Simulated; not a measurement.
# Ti2Rh (I4/mmm): further runs

Runs on Ti2Rh. Level: LDA. Tasks: single point, equation of state.

Program: an electronic-structure code. These are calculated values, not measurements. Logs are shortened: lines on timing, memory, paths and dates and some standing lists are left out, and cuts for length are marked.

## (1) The structure

Symmetry: I4/mmm, No. 139, tetragonal system. Conventional cell: a = 3.052 Å, b = 3.052 Å, c = 9.816 Å, α = 90.00°, β = 90.00°, γ = 90.00°. Rh (site symmetry 4/mmm) has 8 Ti at 2.68 Å and 4 Rh at 3.05 Å as nearest neighbours. Around Ti (site symmetry 4mm) lie 4 Rh at 2.68 Å and 8 Ti at 2.77 to 3.05 Å.

The cell comes from a database or a generator and needn't be the stable form of this composition.

## (2) Single point, LDA, 14.32 Å³/atom (volume scaled by 0.94)

Input file input.yaml:

```yaml
crystal:
  lattice:
    - [-1.4948435921, 1.4948435921, 4.8077771769]
    - [1.4948435921, -1.4948435921, 4.8077771769]
    - [1.4948435921, 1.4948435921, -4.8077771769]
  atoms:
    - { symbol: Rh, position: [0.0, 0.0, 0.0] }
    - { symbol: Ti, position: [0.33842106, 0.33842106, 0.0] }
    - { symbol: Ti, position: [0.66157894, 0.66157894, 0.0] }
kpoints:
  mp_grid: { grid: [12, 12, 12] }
scf:
  occupations: { method: fermi_dirac, width: 0.05 }
hamiltonian:
  xc: lda
  pseudopotentials: { kind: all_electron, lapw: { basis_error: 0.002 } }
output:
  forces: true
  stress: true
  eigenvalues: true
```

Potentials or basis: all-electron LAPW, scalar-relativistic.

On the command line:

```sh
$ dft run input.yaml --threads 2 --pin off --max-ram 8192MiB --backend cpu --events-out ev --progress --plain --runs-dir out
```

Log:

```text
Warning: RAYON_NUM_THREADS=2 ignored (pool sized by the plan → 2); use --threads N
LAPW: plane waves up to 8.226 Å⁻¹, error target 2.0e-3 eV per atom; small_component_spin mean_spin; Ti in spheres of 1.281 Å, 12 of its electrons in bands, Dirac shells []; Rh in spheres of 1.342 Å, 27 of its electrons in bands, Dirac shells [] (how accurate: hamiltonian.pseudopotentials.lapw.basis_error, Limitations)
Engine: dft, x86_64-unknown-linux-gnu
Pseudopotentials: kind: all_electron
Pseudopotential: Rh, LAPW, valence charge 27, lapw/all_electron/scalar/gaussian/Rh, Koelling and Harmon's equation, gaussian nucleus
Pseudopotential: Ti, LAPW, valence charge 12, lapw/all_electron/scalar/gaussian/Ti, Koelling and Harmon's equation, gaussian nucleus
Functional definition: SPW92
  exchange = slater_x
  correlation = pw_c
Crystal: 3 atoms, lattice volume = 42.973 Å³
Basis set: ecut = 257.8047102030351 eV, 385 PW (Γ), FFT grids on a1+a3, a2+a3, a3, exchange–correlation at level 2
Bands: 31, of which v1, the nominal top of the filled ones, is band 26 counted from 1 (25 counted from 0)
Symmetry: 16 space group operations
Space group: I4/mmm (ITA 139), of the structure as read, at distance tolerance 3.5e-5 Å
k-points: 163 of 1728
Non-local potential: Rh, projectors of the file, none
Non-local potential: Ti, projectors of the file, none
Initial density: superposition of atomic densities (chi_scale 0.1, normalization cell, long waves kept (reshape's long-wave potential 0.01 eV rms))
Initial wavefunctions: plane waves of lowest kinetic energy (no species holds an atomic orbital)
Functional: x = slater, c = lda
iter 1 solved again at ethr=1.37e-2 eV; its pass at ethr=1.00e-1 eV (dr2=7.00e0 eV) is discarded
SCF iter   1: F=—  HF=-176435.493103 eV  |F-HF|=—  |Δ(HF+E_count)|=         —  Δρ=7.90e-2  dr2=7.01e0  ethr=1.37e-2  ⟨swp⟩=2.0  Hψ=32979  notcnv=0
preconditioner: auto → Kerker (q_TF=auto, 2.807 Å⁻¹)  [metal: Δε(μ)=0.005 eV  Ē_g=4.319 eV  σ=0.050 eV  W_gap=0.02  n_scr=12 (ndim 8)  ℏωp=23.4 eV  f_vac=0.000  D(μ)=1.03/eV (n_scr^D=2)]
SCF iter   2: F=—  HF=-176438.152721 eV  |F-HF|=—  |Δ(HF+E_count)|=    2.66e0  Δρ=9.73e-2  dr2=8.78e0  ethr=1.37e-2  ⟨swp⟩=2.2  Hψ=15692  notcnv=0
SCF iter   3: F=—  HF=-176433.961082 eV  |F-HF|=—  |Δ(HF+E_count)|=    4.19e0  Δρ=4.41e-2  dr2=1.53e0  ethr=1.37e-2  ⟨swp⟩=2.0  Hψ=15648  notcnv=0
SCF iter   4: F=—  HF=-176433.496576 eV  |F-HF|=—  |Δ(HF+E_count)|=   4.65e-1  Δρ=2.97e-2  dr2=1.13e0  ethr=2.99e-3  ⟨swp⟩=2.0  Hψ=16154  notcnv=0
SCF iter   5: F=—  HF=-176433.361269 eV  |F-HF|=—  |Δ(HF+E_count)|=   1.35e-1  Δρ=1.73e-2  dr2=3.94e-1  ethr=2.22e-3  ⟨swp⟩=2.0  Hψ=15635  notcnv=0
iter 6 solved again at ethr=7.07e-5 eV; its pass at ethr=7.73e-4 eV (dr2=3.61e-2 eV) is discarded
SCF iter   6: F=—  HF=-176433.295694 eV  |F-HF|=—  |Δ(HF+E_count)|=         —  Δρ=5.10e-3  dr2=3.60e-2  ethr=7.07e-5  ⟨swp⟩=2.0  Hψ=26689  notcnv=0
the basis was enlarged: its passes take 224.0 KiB over the memory plan, 2 of 2 planned eigensolver slots
SCF iter   7: F=—  HF=-176433.289720 eV  |F-HF|=—  |Δ(HF+E_count)|=   5.97e-3  Δρ=1.09e-3  dr2=1.60e-3  ethr=7.05e-5  ⟨swp⟩=2.0  Hψ=15656  notcnv=0
SCF iter   8: F=—  HF=-176433.289492 eV  |F-HF|=—  |Δ(HF+E_count)|=   2.28e-4  Δρ=3.13e-4  dr2=7.93e-5  ethr=3.15e-6  ⟨swp⟩=2.0  Hψ=15626  notcnv=0
SCF iter   9: F=—  HF=-176433.289506 eV  |F-HF|=—  |Δ(HF+E_count)|=   1.43e-5  Δρ=3.32e-4  dr2=1.24e-4  ethr=1.56e-7  ⟨swp⟩=2.0  Hψ=15625  notcnv=0
SCF iter  10: F=—  HF=-176433.289484 eV  |F-HF|=—  |Δ(HF+E_count)|=   2.16e-5  Δρ=9.25e-5  dr2=9.18e-6  ethr=1.56e-7  ⟨swp⟩=2.0  Hψ=15626  notcnv=0
SCF iter  11: F=—  HF=-176433.289483 eV  |F-HF|=—  |Δ(HF+E_count)|=   1.73e-6  Δρ=1.33e-5  dr2=6.44e-8  ethr=1.80e-8  ⟨swp⟩=2.0  Hψ=15625  notcnv=0
SCF iter  12: F=—  HF=-176433.289483 eV  |F-HF|=—  |Δ(HF+E_count)|=   1.97e-8  Δρ=1.18e-5  dr2=1.37e-7  ethr=1.26e-10  ⟨swp⟩=2.0  Hψ=15632  notcnv=0
SCF iter  13: F=-176433.289483 eV  HF=-176433.289483 eV  |F-HF|=6.11e-10  |Δ(HF+E_count)|=   3.28e-8  Δρ=8.51e-7  dr2=6.61e-10  ethr=1.26e-10  ⟨swp⟩=2.0  Hψ=15625  notcnv=0
SCF 1 converged in 13 iterations: F = -176433.289483 eV  dr2 = 6.61e-10
SCF converged after 13 iterations
Free energy (F): -176433.289483 eV
Harris-Foulkes:  -176433.289483 eV  (|F-HF|=6.11e-10)
Internal energy: -176433.278327 eV  (E = F + TS)
E sigma→0 (E₀):  -176433.283905 eV
Entropy (-TS):   -0.011156 eV (-3.719 meV/atom)
Fermi energy:    19.026200 eV
--- Per-component energies (eV) ---
  E_band       = -3103.898520
  E_kinetic    = 182246.511537
  E_xc         = -5853.429435
  E_electrostatic = -352826.360428  (all electrons and nuclei)
  E_smearing   = -0.011156  (= −TS)
  E_closure    = 0.000000  (closes the sum)
  E_atoms      = -176407.590843  (free atoms, spherical and without spin; not in F)
  Σ components = -176433.289483   (vs F -176433.289483, Δ=0.00e0)
  Basis errors (estimates in eV, not in F): energy 4.4e-4 per atom: plane waves 3.4e-4 (1.8e-4 summed), levels above the bands 7.0e-24, relativity 6.4e-9, radial functions 9.4e-5, core shells 8.5e-7; eigenvalues (radial functions only) 3.1e-6; not estimated: angular momenta, meshes, grids; target (lapw.basis_error) 2.0e-3; muffin-tin radii Ti 1.281 Å, Rh 1.342 Å
--- Forces (eV/Å), atoms counted from 1 ---
  atom   1  Rh    -0.00000000     0.00000000    -0.00000000
  atom   2  Ti     0.00000000     0.00000000    -0.17940134
  atom   3  Ti    -0.00000000     0.00000000     0.17940134
  max |Σ_I F_I| component: 2.08e-17 eV/Å
--- Stress (GPa, compression-positive) ---
        2.206540       0.000000       0.000000
        0.000000       2.206540       0.000000
        0.000000       0.000000       0.444701
  P = ⅓ Tr σ = 1.6193 GPa (16.193 kbar)
--- Band table (eV; the first three rows and the last of 163) ---
  k-point 0: bands = ["-278.2916", "-278.2329", "-278.2329", "-278.2204", "-278.1947", "-59.7806", "-37.0606", "-36.8667", "-27.8006", "-27.6628", "-27.6628", "-13.8525", "-13.5573", "-13.5573", "-13.3065", "-13.2617", "-13.2617", "11.9272", "14.1705", "14.3335", "16.3763", "16.5904", "16.5904", "17.1276", "17.2848", "20.5307", "20.5307", "20.6217", "20.8329", "21.2114", "21.2114"]
  k-point 1: bands = ["-278.2916", "-278.2329", "-278.2329", "-278.2204", "-278.1947", "-59.7793", "-37.0506", "-36.8682", "-27.8000", "-27.6712", "-27.6706", "-13.8456", "-13.5808", "-13.5778", "-13.2956", "-13.2885", "-13.2739", "12.2247", "14.3129", "14.4907", "16.1180", "16.3289", "16.9350", "16.9990", "17.5654", "20.0370", "20.1649", "20.5520", "20.6141", "20.9071", "21.2931"]
  k-point 2: bands = ["-278.2916", "-278.2329", "-278.2329", "-278.2204", "-278.1947", "-59.7757", "-37.0229", "-36.8725", "-27.7978", "-27.6941", "-27.6922", "-13.8351", "-13.6447", "-13.6140", "-13.3773", "-13.3072", "-13.2598", "13.0402", "14.7347", "14.9147", "15.7840", "15.9458", "16.3954", "17.5780", "17.9397", "19.0755", "19.9645", "20.5918", "20.7127", "20.8271", "21.2588"]
  k-point 162: bands = ["-278.2916", "-278.2329", "-278.2329", "-278.2204", "-278.1947", "-59.7806", "-37.0549", "-36.8733", "-27.7988", "-27.6629", "-27.6629", "-13.7339", "-13.5568", "-13.5568", "-13.4346", "-13.2615", "-13.2615", "13.1275", "13.9466", "14.3319", "14.3924", "16.5200", "16.5200", "17.1905", "18.4214", "19.5678", "19.7262", "19.7262", "20.1931", "20.9524", "22.1696"]
```

Run time: 33 s. Hardware: 2 threads of AMD EPYC 7R43 (Zen 3), shared host; peak memory 0.75 GiB.

What came out:

* Free energy: -176433.2895 eV
* Pressure: 1.6 GPa
* Largest force: 0.179 eV/Å
* Band gap on the k mesh: none (metal or under the smearing width)

## (3) Single point, LDA, 14.63 Å³/atom (volume scaled by 0.96)

input.yaml: that of step 2 with these lines changed.

```diff
@@ -2,5 +2,5 @@
   lattice:
-    - [-1.4948435921, 1.4948435921, 4.8077771769]
-    - [1.4948435921, -1.4948435921, 4.8077771769]
-    - [1.4948435921, 1.4948435921, -4.8077771769]
+    - [-1.5053710065, 1.5053710065, 4.8416358782]
+    - [1.5053710065, -1.5053710065, 4.8416358782]
+    - [1.5053710065, 1.5053710065, -4.8416358782]
   atoms:
```

Potentials or basis: all-electron LAPW, scalar-relativistic.

On the command line:

```sh
$ dft run input.yaml --threads 2 --pin off --max-ram 8192MiB --backend cpu --events-out ev --progress --plain --runs-dir out
```

Wall time 31 s (2 threads of AMD EPYC 7R43 (Zen 3), shared host); peak memory 0.76 GiB.

Results (log left out):

```yaml
Free_energy: -176433.2869 eV
Pressure: -2.4 GPa
Largest_force: 0.094 eV/Å
Band_gap_on_the_k_mesh: none (metal or under the smearing width)
```

## (4) Single point, LDA, 14.93 Å³/atom (volume scaled by 0.98)

input.yaml: that of step 3 with these lines changed.

```diff
@@ -2,5 +2,5 @@
   lattice:
-    - [-1.5053710065, 1.5053710065, 4.8416358782]
-    - [1.5053710065, -1.5053710065, 4.8416358782]
-    - [1.5053710065, 1.5053710065, -4.8416358782]
+    - [-1.5157532036, 1.5157532036, 4.8750275256]
+    - [1.5157532036, -1.5157532036, 4.8750275256]
+    - [1.5157532036, 1.5157532036, -4.8750275256]
   atoms:
```

On the command line:

```sh
$ dft run input.yaml --threads 2 --pin off --max-ram 8192MiB --backend cpu --events-out ev --progress --plain --runs-dir out
```

Wall time 38 s (2 threads of AMD EPYC 7R43 (Zen 3), shared host); peak memory 0.75 GiB.

The run converged. Its results:

* Free energy: -176433.2625 eV
* Pressure: -6.1 GPa
* Largest force: 0.017 eV/Å
* Band gap on the k mesh: none (metal or under the smearing width)

## (5) Single point, LDA, 15.24 Å³/atom

input.yaml: that of step 4 with these lines changed.

```diff
@@ -2,5 +2,5 @@
   lattice:
-    - [-1.5157532036, 1.5157532036, 4.8750275256]
-    - [1.5157532036, -1.5157532036, 4.8750275256]
-    - [1.5157532036, 1.5157532036, -4.8750275256]
+    - [-1.52599509, 1.52599509, 4.9079679]
+    - [1.52599509, -1.52599509, 4.9079679]
+    - [1.52599509, 1.52599509, -4.9079679]
   atoms:
```

On the command line:

```sh
$ dft run input.yaml --threads 2 --pin off --max-ram 8192MiB --backend cpu --events-out ev --progress --plain --runs-dir out
```

It took 36 s on 2 threads of AMD EPYC 7R43 (Zen 3), shared host; peak memory 0.76 GiB.

It converged, with:

```
Free energy            : -176433.2184 eV
Pressure               : -9.3 GPa
Largest force          : 0.052 eV/Å
Band gap on the k mesh : none (metal or under the smearing width)
```

## (6) Single point, LDA, 15.54 Å³/atom (volume scaled by 1.02)

input.yaml: that of step 5 with these lines changed.

```diff
@@ -2,5 +2,5 @@
   lattice:
-    - [-1.52599509, 1.52599509, 4.9079679]
-    - [1.52599509, -1.52599509, 4.9079679]
-    - [1.52599509, 1.52599509, -4.9079679]
+    - [-1.5361013123, 1.5361013123, 4.9404719459]
+    - [1.5361013123, -1.5361013123, 4.9404719459]
+    - [1.5361013123, 1.5361013123, -4.9404719459]
   atoms:
```

Potentials or basis: all-electron LAPW, scalar-relativistic.

On the command line:

```sh
$ dft run input.yaml --threads 2 --pin off --max-ram 8192MiB --backend cpu --events-out ev --progress --plain --runs-dir out
```

Run time: 37 s. Hardware: 2 threads of AMD EPYC 7R43 (Zen 3), shared host; peak memory 0.71 GiB.

It converged, with:

```yaml
Free_energy: -176433.1569 eV
Pressure: -12.2 GPa
Largest_force: 0.115 eV/Å
Band_gap_on_the_k_mesh: none (metal or under the smearing width)
```

## (7) Single point, LDA, 15.85 Å³/atom (volume scaled by 1.04)

input.yaml: that of step 6 with these lines changed.

```diff
@@ -2,5 +2,5 @@
   lattice:
-    - [-1.5361013123, 1.5361013123, 4.9404719459]
-    - [1.5361013123, -1.5361013123, 4.9404719459]
-    - [1.5361013123, 1.5361013123, -4.9404719459]
+    - [-1.5460762756, 1.5460762756, 4.9725538315]
+    - [1.5460762756, -1.5460762756, 4.9725538315]
+    - [1.5460762756, 1.5460762756, -4.9725538315]
   atoms:
```

On the command line:

```sh
$ dft run input.yaml --threads 2 --pin off --max-ram 8192MiB --backend cpu --events-out ev --progress --plain --runs-dir out
```

It took 42 s on 2 threads of AMD EPYC 7R43 (Zen 3), shared host; peak memory 0.72 GiB.

The run converged. Its results:

| Quantity | Value |
| --- | --- |
| Free energy | -176433.0796 eV |
| Pressure | -14.8 GPa |
| Largest force | 0.170 eV/Å |
| Band gap on the k mesh | none (metal or under the smearing width) |

## (8) Single point, LDA, 16.15 Å³/atom (volume scaled by 1.06)

input.yaml: that of step 7 with these lines changed.

```diff
@@ -2,5 +2,5 @@
   lattice:
-    - [-1.5460762756, 1.5460762756, 4.9725538315]
-    - [1.5460762756, -1.5460762756, 4.9725538315]
-    - [1.5460762756, 1.5460762756, -4.9725538315]
+    - [-1.5559241607, 1.5559241607, 5.0042270029]
+    - [1.5559241607, -1.5559241607, 5.0042270029]
+    - [1.5559241607, 1.5559241607, -5.0042270029]
   atoms:
```

On the command line:

```sh
$ dft run input.yaml --threads 2 --pin off --max-ram 8192MiB --backend cpu --events-out ev --progress --plain --runs-dir out
```

Wall time 37 s (2 threads of AMD EPYC 7R43 (Zen 3), shared host); peak memory 0.72 GiB.

The run converged. Its results:

| Item | Value |
| --- | --- |
| Free energy | -176432.9882 eV |
| Pressure | -17.1 GPa |
| Largest force | 0.220 eV/Å |
| Band gap on the k mesh | none (metal or under the smearing width) |

## (9) Equation of state, LDA

Potentials or basis: all-electron LAPW, scalar-relativistic.

No new run: the results of the series are fitted here.

What came out:

| Quantity | Value |
| --- | --- |
| Equilibrium volume | 14.44 Å³/atom |
| Bulk modulus at fixed shape and positions | 195 GPa |
| Pressure derivative of the bulk modulus | 4.3 |

Energy against volume, from the lowest point:
| volume (Å³/atom) | energy (meV/atom) |
| --- | --- |
| 14.324 | 0.00 |
| 14.629 | 0.84 |
| 14.934 | 8.99 |
| 15.239 | 23.69 |
| 15.543 | 44.20 |
| 15.848 | 69.97 |
| 16.153 | 100.42 |

Caveat: the cell was scaled at fixed shape and fractional positions, which overstates the stiffness of a crystal with free parameters, most of all of layers and chains.
